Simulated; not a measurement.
Program: an electronic-structure code.

The input (input.yaml):

```yaml
crystal:
  lattice:
    - [5.463209, 0.0, 0.0]
    - [0.0, 5.463209, 0.0]
    - [0.0, 0.0, 19.097407]
  atoms:
    - { symbol: Ca, position: [0.0, 0.0, 0.0523631] }
    - { symbol: F, position: [0.25, 0.75, 0.2669162] }
    - { symbol: F, position: [0.25, 0.25, 0.2669162] }
    - { symbol: Ca, position: [0.0, 0.5, 0.1953985] }
    - { symbol: F, position: [0.25, 0.25, 0.1238808] }
    - { symbol: F, position: [0.25, 0.75, 0.1238808] }
    - { symbol: Ca, position: [0.5, 0.0, 0.1953985] }
    - { symbol: F, position: [0.75, 0.75, 0.1238808] }
    - { symbol: F, position: [0.75, 0.25, 0.1238808] }
    - { symbol: Ca, position: [0.5, 0.5, 0.0523631] }
    - { symbol: F, position: [0.75, 0.25, 0.2669162] }
    - { symbol: F, position: [0.75, 0.75, 0.2669162] }
    - { symbol: C, position: [0.9040405, 0.904316, 0.4075796] }
    - { symbol: O, position: [0.9040405, 0.904316, 0.4683209] }
basis:
  ecutwfc: 420.0
kpoints:
  mp_grid: { grid: [2, 2, 1] }
hamiltonian:
  xc: pbe
  pseudopotentials: { kind: paw, paw: { folder: soft_1 } }
scf:
  occupations: { method: fermi_dirac, width: 0.02 }
  lower_state_search: "off"
  max_iter: 91
md:
  timestep: 1
  n_steps: 25
  ensemble: nve
  initial_velocities: zero
  seed: 77525
  initial_site_velocities:
    - { site: 12, velocity: [0.020074, 0.0, -0.055152] }
    - { site: 13, velocity: [0.020074, 0.0, -0.055152] }
  constraints: [{ sites: [0, 9] }]
  friction: 0.01
```

Command:

```bash
$ dft run input.yaml --threads 1 --pin off --max-ram 3072MiB --backend cpu --events-out ev --progress --plain --runs-dir out
```

Problem. Does this input run?

Solution. The program refused the input.

```
Error: invalid value for `md.friction`: only applies to ensemble: nvt_langevin or npt_langevin — drop it or switch ensemble
```

Time and hardware: the PBE dynamics run behind this (14 atoms in its input) lasted 0.02 s of wall time on one thread of AMD EPYC 9R45 (Zen 5). The host was shared, and the program was a development build.
